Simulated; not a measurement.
# NbIr3: stress in a strained cell

Aim: deform NbIr3 (equal xy, yz and zx engineering shear strains of +1 %) and compute stress, forces and field gradients with LAPW, PAW and all-electron datasets made for the crystal.

Method: DFT LDA, scalar-relativistic.

**1. Starting point**

It takes space group Pm-3m (No. 221, cubic). The conventional cell has a = 3.890 Å, b = 3.890 Å, c = 3.890 Å, α = 90.00°, β = 90.00°, γ = 90.00°. Nb (site symmetry m-3m) is surrounded by 12 Ir at 2.75 Å. Ir (site symmetry 4/mmm) has 8 Ir at 2.75 Å and 4 Nb at 2.75 Å in its first shell of neighbours.

As a file:

```cif
data_structure
_symmetry_space_group_name_H-M 'Pm-3m'
_symmetry_Int_Tables_number 221
_cell_length_a 3.8900
_cell_length_b 3.8900
_cell_length_c 3.8900
_cell_angle_alpha 90.000
_cell_angle_beta 90.000
_cell_angle_gamma 90.000
_cell_volume 58.86
loop_
_atom_site_label
_atom_site_type_symbol
_atom_site_symmetry_multiplicity
_atom_site_Wyckoff_symbol
_atom_site_fract_x
_atom_site_fract_y
_atom_site_fract_z
_atom_site_occupancy
Nb1 Nb 1 a 0.00000 0.00000 0.00000 1
Ir1 Ir 3 c 0.00000 0.50000 0.50000 1
```

The file gives the conventional cell by its symmetry; the runs use the cell typed in the input.

Atoms are numbered in the order of the input: Nb1, Ir2, Ir3, Ir4.

**2. The deformed structure**

Space group Pm-3m before, R-3m after.

**3. Full-potential LAPW**

File input.yaml:

```yaml
crystal:
  lattice:
    - [3.89, 0.01945, 0.01945]
    - [0.01945, 3.89, 0.01945]
    - [0.01945, 0.01945, 3.89]
  atoms:
    - { symbol: Nb, position: [0.0, 0.0, 0.0] }
    - { symbol: Ir, position: [0.0, 0.5, 0.5] }
    - { symbol: Ir, position: [0.5, 0.0, 0.5] }
    - { symbol: Ir, position: [0.5, 0.5, 0.0] }
kpoints:
  mp_grid: { grid: [9, 9, 9] }
  band_path:
    path:
      - [0.0, 0.0, 0.0]
      - [0.5, 0.5, 0.5]
      - [0.5098274679, 0.4901725321, 0.5]
      - [0.5, -0.4901725321, 0.4901725321]
      - [0.5, 0.0, 0.0]
      - [0.0, 0.0, 0.0]
      - [0.4950862661, -0.4950862661, 0.0]
      - [0.5049137339, 0.0, 0.4950862661]
      - [0.5, 0.0, 0.5]
    npoints: 5
scf:
  occupations: { method: fermi_dirac, width: 0.03 }
hamiltonian:
  xc: lda
  pseudopotentials: { kind: all_electron, lapw: { basis_error: 0.001 } }
output:
  forces: true
  stress: true
  eigenvalues: true
```

Command:

```
$ dft run input.yaml --threads 1 --pin off --max-ram 4096MiB --backend cpu --events-out ev --progress --plain --runs-dir out
```

The log of the run (excerpt; [...] marks lines left out):

```text
LAPW: plane waves up to 8.531 Å⁻¹, error target 1.0e-3 eV per atom; small_component_spin mean_spin; Nb in spheres of 1.368 Å, 29 of its electrons in bands, Dirac shells []; Ir in spheres of 1.368 Å, 41 of its electrons in bands, Dirac shells []
[...]
Pseudopotentials: kind: all_electron
Pseudopotential: Nb, LAPW, valence charge 29, Koelling and Harmon's equation, gaussian nucleus
Pseudopotential: Ir, LAPW, valence charge 41, Koelling and Harmon's equation, gaussian nucleus
Functional definition: SPW92
[...]
Crystal: 4 atoms, lattice volume = 58.859 Å³
Basis set: ecut = 277.28662226435335 eV, 619 PW (Γ), exchange–correlation at level 2
Bands: 92, of which v1, the nominal top of the filled ones, is band 76 counted from 1 (75 counted from 0)
Symmetry: 12 space group operations
Space group: R-3m (ITA 166), of the structure as read, at distance tolerance 3.9e-5 Å
k-points: 85 of 729
[...]
SCF iter   1: F=—  HF=-1558103.508879 eV  |F-HF|=—  |Δ(HF+E_count)|=         —  Δρ=6.32e-2  dr2=4.74e0  ethr=3.12e-3  ⟨swp⟩=2.0  Hψ=47500  notcnv=0
[...]
the basis was enlarged: its passes take 1.4 MiB over the memory plan, 1 of 1 planned eigensolver slots
[...]
SCF iter  12: F=-1558101.373211 eV  HF=-1558101.373211 eV  |F-HF|=8.68e-8  |Δ(HF+E_count)|=   3.77e-8  Δρ=5.60e-6  dr2=4.82e-8  ethr=9.72e-11  ⟨swp⟩=2.0  Hψ=22900  notcnv=0
[...]
NSCF: frozen V_eff on 41 k-points
SCF converged after 12 iterations
Free energy (F): -1558101.373211 eV
[...]
E sigma→0 (E₀):  -1558101.371340 eV
Entropy (-TS):   -0.003743 eV (-0.936 meV/atom)
Fermi energy:    28.858320 eV
[...]
--- Forces (eV/Å), atoms counted from 1 ---
  atom   1  Nb     0.00000000     0.00000000    -0.00000000
  atom   2  Ir     0.00000000     0.00000000    -0.00000000
  atom   3  Ir     0.00000000    -0.00000000     0.00000000
  atom   4  Ir    -0.00000000    -0.00000000     0.00000000
[...]
--- Stress (GPa, compression-positive) ---
       -7.511390      -2.575676      -2.575676
       -2.575676      -7.511390      -2.575676
       -2.575676      -2.575676      -7.511390
  P = ⅓ Tr σ = -7.5114 GPa (-75.114 kbar)
--- Band table (eV; the first three rows and the last of 85) ---
[...]
```

It took 3.3 min on 1 thread of Intel Xeon Platinum 8259CL at 2.50GHz (Skylake/Cascade Lake), shared host; peak memory 1.3 GiB.

Result: pressure -7.51 GPa; no gap.

**4. PAW with frozen cores**

File input.yaml:

```yaml
crystal:
  lattice:
    - [3.89, 0.01945, 0.01945]
    - [0.01945, 3.89, 0.01945]
    - [0.01945, 0.01945, 3.89]
  atoms:
    - { symbol: Nb, position: [0.0, 0.0, 0.0] }
    - { symbol: Ir, position: [0.0, 0.5, 0.5] }
    - { symbol: Ir, position: [0.5, 0.0, 0.5] }
    - { symbol: Ir, position: [0.5, 0.5, 0.0] }
kpoints:
  mp_grid: { grid: [9, 9, 9] }
scf:
  occupations: { method: fermi_dirac, width: 0.03 }
hamiltonian:
  xc: lda
  pseudopotentials: { kind: paw }
output:
  forces: true
  stress: true
  eigenvalues: true
  efg: { contact_densities: true }
```

Command:

```
$ dft run input.yaml --threads 1 --pin off --max-ram 4096MiB --backend cpu --events-out ev --progress --plain --runs-dir out
```

The log of the run (excerpt; [...] marks lines left out):

```text
Nb, Ir: output.efg is read without spin–orbit coupling, which moves field gradients at and beside such atoms by some per cent and up to a factor of two; PAW files take it under magnetization.noncollinear and magnetization.spin_orbit
[...]
Pseudopotentials: kind: paw
Pseudopotential: Nb, paw, valence charge 13, recommended cutoff 420 eV (normal)
Pseudopotential: Ir, paw, valence charge 17, recommended cutoff 420 eV (normal)
Functional definition: SPW92
[...]
Crystal: 4 atoms, lattice volume = 58.859 Å³
Basis set: ecut = 420 eV, 1171 PW (Γ)
Bands: 39, of which v1, the nominal top of the filled ones, is band 32 counted from 1 (31 counted from 0)
Symmetry: 12 space group operations
Space group: R-3m (ITA 166), of the structure as read, at distance tolerance 3.9e-5 Å
k-points: 85 of 729
[...]
--- Stress (GPa, compression-positive) ---
       -7.534402      -2.576264      -2.576264
       -2.576264      -7.534402      -2.576264
       -2.576264      -2.576264      -7.534402
  P = ⅓ Tr σ = -7.5344 GPa (-75.344 kbar)
--- PAW observables at the nuclei: V_zz in 10²¹ V/m², potentials from the cell's mean, atoms counted from 1 ---
  atom   1  Nb V_zz =    +0.745612   η = 0.0000   by run symmetry: allowed
            electrostatic potential = -6153.220062 V   contact ρ = 538589.504026 e/Å³
  atom   2  Ir V_zz =    -3.020881   η = 0.3426   by run symmetry: allowed
            electrostatic potential = -15796.072588 V   contact ρ = 11123809.394657 e/Å³
  atom   3  Ir V_zz =    -3.020881   η = 0.3426   by run symmetry: allowed
            electrostatic potential = -15796.072588 V   contact ρ = 11123809.394657 e/Å³
  atom   4  Ir V_zz =    -3.020881   η = 0.3426   by run symmetry: allowed
            electrostatic potential = -15796.072588 V   contact ρ = 11123809.394657 e/Å³
--- Band table (eV; the first three rows and the last of 85) ---
[...]
```

It took 10 s on 1 thread of Intel Xeon Platinum 8259CL at 2.50GHz (Skylake/Cascade Lake), shared host; peak memory 0.54 GiB.

Read from it: pressure -7.53 GPa; no gap; Vzz Nb1 0.75 (η = 0.00), Ir2 -3.02 (η = 0.34) (10²¹ V/m²).

**5. Datasets made for this crystal**

input.yaml, as its differences from that of step 4:

```diff
@@ -16,3 +16,3 @@
   xc: lda
-  pseudopotentials: { kind: paw }
+  pseudopotentials: { kind: all_electron, datasets: crystal }
 output:
```

Command:

```
$ dft run input.yaml --threads 1 --pin off --max-ram 4096MiB --backend cpu --events-out ev --progress --plain --runs-dir out
```

The log of the run (excerpt; [...] marks lines left out):

```text
[...]
band count auto-derived: 41 (N_el = 64.0; filled up to band 32; 39 by the electrons, moments and atoms)
Nb, Ir: output.efg is read without spin–orbit coupling, which moves field gradients at and beside such atoms by some per cent and up to a factor of two; PAW files take it under magnetization.noncollinear and magnetization.spin_orbit
[...]
Pseudopotentials: kind: all_electron
Pseudopotential: Nb, paw, valence charge 13, recommended cutoff 260 eV (normal), Koelling and Harmon's equation, gaussian nucleus
Pseudopotential: Ir, paw, valence charge 17, recommended cutoff 260 eV (normal), Koelling and Harmon's equation, gaussian nucleus
Functional definition: SPW92
[...]
Crystal: 4 atoms, lattice volume = 58.859 Å³
Basis set: ecut = 260 eV, 563 PW (Γ)
Bands: 41, of which v1, the nominal top of the filled ones, is band 32 counted from 1 (31 counted from 0)
[...]
--- Stress (GPa, compression-positive) ---
       -7.512314      -2.575771      -2.575771
       -2.575771      -7.512314      -2.575771
       -2.575771      -2.575771      -7.512314
  P = ⅓ Tr σ = -7.5123 GPa (-75.123 kbar)
--- PAW observables at the nuclei: V_zz in 10²¹ V/m², potentials from the cell's mean, atoms counted from 1 ---
  atom   1  Nb V_zz =    +0.772144   η = 0.0000   by run symmetry: allowed
            electrostatic potential = -6149.173205 V   contact ρ = 538638.435416 e/Å³
  atom   2  Ir V_zz =    -3.032835   η = 0.3078   by run symmetry: allowed
            electrostatic potential = -15789.641113 V   contact ρ = 11117233.554018 e/Å³
  atom   3  Ir V_zz =    -3.032835   η = 0.3078   by run symmetry: allowed
            electrostatic potential = -15789.641113 V   contact ρ = 11117233.553995 e/Å³
  atom   4  Ir V_zz =    -3.032835   η = 0.3078   by run symmetry: allowed
            electrostatic potential = -15789.641114 V   contact ρ = 11117233.554010 e/Å³
--- Band table (eV; the first three rows and the last of 85) ---
[...]
```

Run time: 60 s. Hardware: 1 thread of Intel Xeon Platinum 8259CL at 2.50GHz (Skylake/Cascade Lake), shared host; peak memory 1.1 GiB.

Read from it: pressure -7.51 GPa; no gap; Vzz Nb1 0.77 (η = 0.00), Ir2 -3.03 (η = 0.31) (10²¹ V/m²).

**6. Stress and forces compared**

Stress (GPa, compression positive):

```tsv
method	xx	yy	zz	yz	xz	xy
LAPW	-7.51	-7.51	-7.51	-2.58	-2.58	-2.58
PAW	-7.53	-7.53	-7.53	-2.58	-2.58	-2.58
crystal datasets	-7.51	-7.51	-7.51	-2.58	-2.58	-2.58
```

```
          method  pressure (GPa)  Vzz Nb1 (10²¹ V/m²)  Vzz Ir2 (10²¹ V/m²)  SCF cycles, by the record's count
            LAPW           -7.51                    –                    –                                 12
             PAW           -7.53                 0.75                -3.02                                  6
crystal datasets           -7.51                 0.77                -3.03                                 11
```

**7. Outcome**

| quantity | value |
| --- | --- |
| pressure | LAPW -7.51, PAW -7.53, crystal datasets -7.51 GPa |
| largest shear or deviatoric stress (LAPW) | 2.58 GPa |

The largest part of the stress beyond the pressure is 2.58 GPa in size; the atoms are carried along and not relaxed. No run of the undeformed cell stands beside it, so pressure and stress hold what the given cell had before the change, as far as its symmetry allows. PAW: stress within 0.03 GPa of LAPW. Crystal datasets: stress within 0.01 GPa of LAPW. Spin-orbit coupling is left out, though the cell holds Ir; in elements this heavy it can shift bands and gaps by tenths of an eV.
